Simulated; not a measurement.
# GeC (singlet): from Hartree-Fock to the top rungs at distance Ge1–C2 = 3.129 Å, cc-pVTZ, part 2 of 2

Gaussian basis; cc-pVTZ, core rule «outside noble gas», up to 15 orbitals frozen. The steps go on from the part before.

## 7. CCSDT(Q) on RHF

in.yaml

```yaml
crystal:
  periodic: [false, false, false]
  atoms:
    - {symbol: Ge, position_ang: [0.000000, 0.000000, 0.000000]}
    - {symbol: C, position_ang: [0.000000, 0.000000, 3.129000]}
basis:
  gaussian: {orbitals: cc-pVTZ}
magnetization: {spin_polarized: false}
correlation: {method: ccsdt_q, electrons: outside_noble_gas}
```

Launch:

```sh
$ dft run in.yaml --threads 1 --pin off --events-out ev --progress --plain --max-ram 2393MiB
```

What it wrote (excerpt; [...] marks lines left out):

```text
Functional definition: HF
  name "HF"
  cite "Fock, Z. Phys. 61, 126 (1930) doi:10.1007/BF01340294"
  parent pbe
[...]
773 factors; integrals over basis functions are off by at most 1.8e-7 eV
[...]
mean field -57495.47613568 eV, -2112.9197761529 hartree, gradient 3.4e-8 eV, S^2 0.000000; 21 other end points of the search recorded, 0 dependent functions left out; unrestricted orbitals would lower it
[...]
determinant -57495.47613568 eV, -2112.9197761529 hartree, with singles and doubles -57501.29603340 eV, -2113.1336534491 hartree
determinant -57495.43865005 eV, -2112.9183985813 hartree, with singles and doubles -57501.28681869 eV, -2113.1333148146 hartree
determinant -57495.07276810 eV, -2112.9049526678 hartree, with singles and doubles -57500.93449076 eV, -2113.1203670023 hartree
determinant -57494.76787766 eV, -2112.8937481507 hartree, with singles and doubles -57500.71064061 eV, -2113.1121406610 hartree
[...]
determinant -57494.10296619 eV, -2112.8693131047 hartree, with singles and doubles -57502.36844208 eV, -2113.1730637413 hartree
determinant -57494.10296619 eV, -2112.8693131047 hartree, with singles and doubles -57502.52987397 eV, -2113.1789962539 hartree
unrestricted determinant -57499.14544196 eV, -2113.0546206714 hartree, S^2 2.0151
15 core orbitals not correlated: weight in the atoms' cores, before any rotation towards them, 1.000 or more for the frozen orbitals, at most 0.000 for the correlated occupied ones
reference -57494.10296619 eV, -2112.8693131047 hartree; 4, 4 occupied and 54, 54 virtual orbitals, 773 factors
second order -8.63463109 eV of doubles, -0.00000000 eV of singles
cycle   1  -7.07224960 eV  change   -9.1e-1 eV  update   1.6e-1
[...]
cycle  42  -9.61090483 eV  change   -2.8e-7 eV  update   3.8e-7
perturbative correction -0.11415884 eV, -0.0041952600 hartree
WARN: these amplitudes may be one of several solutions (largest doubles amplitude 0.68, level shift 4.93 eV)
Total energy: -57503.82802986 eV, -2113.2267026027 hartree
```

It took 84 s on 1 thread of Arm Neoverse V1, shared host; peak memory 0.48 GiB.

From the report: correlation -9.7251 eV; T1 0.058; largest double amplitude 0.68. The report flags that the cluster equations may have other roots.

## 8. CCSDT(Q) on UHF

in.yaml: that of step 7 with these lines changed.

```diff
@@ -7,3 +7,3 @@
   gaussian: {orbitals: cc-pVTZ}
-magnetization: {spin_polarized: false}
+magnetization: {spin_polarized: true, initial_magnetization: 0}
 correlation: {method: ccsdt_q, electrons: outside_noble_gas}
```

Same command.

What it wrote (excerpt; [...] marks lines left out):

```text
Functional definition: HF
  name "HF"
  cite "Fock, Z. Phys. 61, 126 (1930) doi:10.1007/BF01340294"
  parent pbe
[...]
773 factors; integrals over basis functions are off by at most 1.8e-7 eV
[...]
mean field -57499.14544196 eV, -2113.0546206715 hartree, gradient 1.2e-6 eV, S^2 2.015083; 68 other end points of the search recorded, 0 dependent functions left out
determinant -57499.14544196 eV, -2113.0546206715 hartree, with singles and doubles -57503.46486427 eV, -2113.2133565136 hartree
determinant -57499.12047533 eV, -2113.0537031645 hartree, with singles and doubles -57503.49396962 eV, -2113.2144261153 hartree
determinant -57499.04110848 eV, -2113.0507864868 hartree, with singles and doubles -57503.50516458 eV, -2113.2148375225 hartree
determinant -57499.01083369 eV, -2113.0496739086 hartree, with singles and doubles -57503.32430174 eV, -2113.2081909359 hartree
[...]
determinant -57499.04110848 eV, -2113.0507864868 hartree, with singles and doubles -57503.43674800 eV, -2113.2123232598 hartree
determinant -57499.01083369 eV, -2113.0496739086 hartree, with singles and doubles -57503.23609267 eV, -2113.2049493123 hartree
determinant -57499.00483096 eV, -2113.0494533124 hartree, with singles and doubles -57503.40266488 eV, -2113.2110707279 hartree
15 core orbitals not correlated: weight in the atoms' cores, before any rotation towards them, 1.000 or more for the frozen orbitals, at most 0.000 for the correlated occupied ones
reference -57499.04110848 eV, -2113.0507864868 hartree; 4, 4 occupied and 54, 54 virtual orbitals, 773 factors
second order -3.34977528 eV of doubles, -0.00000000 eV of singles
cycle   1  -4.00721476 eV  change   -6.6e-1 eV  update   7.8e-2
[...]
cycle   5  -4.68095375 eV  change   -4.0e-7 eV  update   8.1e-7
perturbative correction -0.02606546 eV, -0.0009578879 hartree
Total energy: -57503.74812768 eV, -2113.2237662519 hartree
```

Run time: 5.5 min. Hardware: 1 thread of Arm Neoverse V1, shared host; peak memory 0.67 GiB.

From the report: ⟨S²⟩ of the determinant 1.898 (pure singlet: 0.00); correlation -4.7070 eV; T1 0.067; largest double amplitude 0.28. The determinant is far from a pure spin state, so its energy mixes those of several spin states (harmless only where they are near-degenerate, as at dissociation).

## 9. CASSCF and NEVPT2, 2 electrons in 2 orbitals

in.yaml

```yaml
crystal:
  periodic: [false, false, false]
  atoms:
    - {symbol: Ge, position_ang: [0.000000, 0.000000, 0.000000]}
    - {symbol: C, position_ang: [0.000000, 0.000000, 3.129000]}
basis:
  gaussian: {orbitals: cc-pVTZ}
correlation: {method: sc_nevpt2, electrons: outside_noble_gas, active_space: {window: {electrons: 2, orbitals: 2}}}
```

Same command.

What it wrote (excerpt; [...] marks lines left out):

```text
Functional definition: HF
  name "HF"
  cite "Fock, Z. Phys. 61, 126 (1930) doi:10.1007/BF01340294"
  parent pbe
[...]
455 factors; integrals over basis functions are off by at most 1.7e-3 eV
[...]
mean field -57495.47612840 eV, -2112.9197758851 hartree, gradient 2.9e-6 eV, S^2 0.000000; 17 other end points of the search recorded, 0 dependent functions left out; unrestricted orbitals would lower it
reference -57495.47612840 eV, -2112.9197758851 hartree; 19, 19 occupied and 54, 54 virtual orbitals, 455 factors
state -57497.12210454 eV, -2112.9802643928 hartree
state -57497.12210454 eV, -2112.9802643928 hartree; corrected -57501.95521299 eV, -2113.1578778522 hartree
state -57496.06362956 eV, -2112.9413661545 hartree
state -57496.06362956 eV, -2112.9413661545 hartree; corrected -57499.78790446 eV, -2113.0782307330 hartree
state -57497.12210454 eV, -2112.9802643928 hartree; corrected -57501.95521299 eV, -2113.1578778522 hartree
state -57495.98449183 eV, -2112.9384578967 hartree
state -57495.98449183 eV, -2112.9384578967 hartree; corrected -57500.16020101 eV, -2113.0919123787 hartree
state -57497.12210454 eV, -2112.9802643928 hartree; corrected -57501.95521299 eV, -2113.1578778522 hartree
the orbitals are reached from a further start. From the first start the search ends at -57496.06336332 eV, -2112.9413563705 hartree
Total energy: -57501.95521299 eV, -2113.1578778522 hartree
```

Run time: 17 s. Hardware: 1 thread of Arm Neoverse V1, shared host.

From the report: 4 determinants; active occupations 1.21, 0.79.

## 10. CASSCF and NEVPT2, 8 electrons in 8 orbitals

in.yaml

```yaml
crystal:
  periodic: [false, false, false]
  atoms:
    - {symbol: Ge, position_ang: [0.000000, 0.000000, 0.000000]}
    - {symbol: C, position_ang: [0.000000, 0.000000, 3.129000]}
basis:
  gaussian: {orbitals: cc-pVTZ}
correlation: {method: sc_nevpt2, electrons: outside_noble_gas, active_space: {window: {electrons: 8, orbitals: 8}, shells: [{species: C, l: s, shell: 2}, {species: C, l: p, shell: 2}, {species: Ge, l: s, shell: 4}, {species: Ge, l: p, shell: 4}]}}
```

The command is unchanged.

What it wrote (excerpt; [...] marks lines left out):

```text
Functional definition: HF
  name "HF"
  cite "Fock, Z. Phys. 61, 126 (1930) doi:10.1007/BF01340294"
  parent pbe
[...]
773 factors; integrals over basis functions are off by at most 1.8e-7 eV
[...]
mean field -57495.47613568 eV, -2112.9197761529 hartree, gradient 2.9e-6 eV, S^2 0.000000; 15 other end points of the search recorded, 0 dependent functions left out; unrestricted orbitals would lower it
reference -57495.47613568 eV, -2112.9197761529 hartree; 19, 19 occupied and 54, 54 virtual orbitals, 773 factors
state -57499.99596772 eV, -2113.0858769166 hartree
state -57499.99596772 eV, -2113.0858769166 hartree; corrected -57502.91282423 eV, -2113.1930694161 hartree
Total energy: -57502.91282423 eV, -2113.1930694161 hartree
Checks for a lower state left out: starts, orbital_swaps
```

Wall time 9 s (1 thread of Arm Neoverse V1, shared host).

From the report: 1,284 determinants; active occupations 1.96, 1.95, 1.59, 1.27, 0.73, 0.41, 0.05, 0.04.

## 11. How many determinants matter

Natural occupations of the CASSCF valence state about the gap (report; correlated orbitals 1 to 8): 1.964, 1.950, 1.586, 1.273, 0.728, 0.408, 0.052, 0.040. The count of effectively unpaired electrons, Σ n²(2 − n)², is 2.60; a single determinant of this spin has 0.

## 12. The ladder

No level here is safe as a reference; RCCSDT(Q) serves as a yardstick only. Rows without a time come out of other runs: HF, MP2 and CCSD of CCSD(T), CCSDT of CCSDT(Q), CASSCF and MRCISD of the multireference runs.

Differences are taken before rounding.

```csv
method,energy from the lowest RHF (kJ/mol),from RCCSDT(Q) (kJ/mol),time
RMP2,-700.6,+105.2,
UMP2,-667.2,+138.7,
CISD,-513.0,+292.9,5.5 s
RCCSD,-680.6,+125.3,
UCCSD,-768.1,+37.8,
RCCSD(T),-793.9,+11.9,41 s
UCCSD(T),-783.9,+22.0,2 min
BCCD(T),-796.5,+9.3,36 s
RCCSDT,-794.8,+11.0,
UCCSDT,-795.6,+10.2,
RCCSDT(Q),-805.8,0,84 s
UCCSDT(Q),-798.1,+7.7,5.5 min
CASSCF pair,-158.8,+647.0,
NEVPT2 pair,-625.1,+180.7,17 s
CASSCF valence,-436.1,+369.7,
NEVPT2 valence,-717.5,+88.3,9 s
```

Among the levels timed on like hardware and quicker than the yardstick, those that no quicker one beats, quickest first: CISD (5.5 s, +292.9 kJ/mol); NEVPT2 valence (9 s, +88.3 kJ/mol); BCCD(T) (36 s, +9.3 kJ/mol).

Left out of the table: RHF, UHF (another determinant or state than the rows shown).

The program flags RCCSD(T), BCCD(T), RCCSDT(Q) as in doubt (see the logs), so the zero of the table is itself unsure.

## 13. Results

The summary covers parts 1 to 2.

| quantity | value |
| --- | --- |
| RCCSDT(Q) below the RHF energy | -8.3519 eV |
| RMP2 from RCCSDT(Q) | +105.2 kJ/mol |
| UMP2 from RCCSDT(Q) | +138.7 kJ/mol |
| RCCSD from RCCSDT(Q) | +125.3 kJ/mol |
| RCCSD(T) from RCCSDT(Q) | +11.9 kJ/mol |
| UCCSD(T) from RCCSDT(Q) | +22.0 kJ/mol |
| UCCSDT(Q) from RCCSDT(Q) | +7.7 kJ/mol |
| NEVPT2 pair from RCCSDT(Q) | +180.7 kJ/mol |
| NEVPT2 valence from RCCSDT(Q) | +88.3 kJ/mol |
| T1 diagnostic | 0.052 |
| effectively unpaired electrons | 2.60 |

**Reading.** RCCSD(T) misses by +11.9 kJ/mol, 1.5 % of the correlation energy. CCSD(T) misses by +11.9 kJ/mol on the restricted determinant and by +22.0 kJ/mol on the unrestricted one; the two need not hold the same state or core. With 2.6 effectively unpaired electrons against 0 the state is strongly multireference. Coupled cluster took another determinant than the lowest Hartree-Fock one. Warnings: restricted reference is unstable; spin contamination; coupled cluster took another determinant than the lowest; large T1 diagnostic.
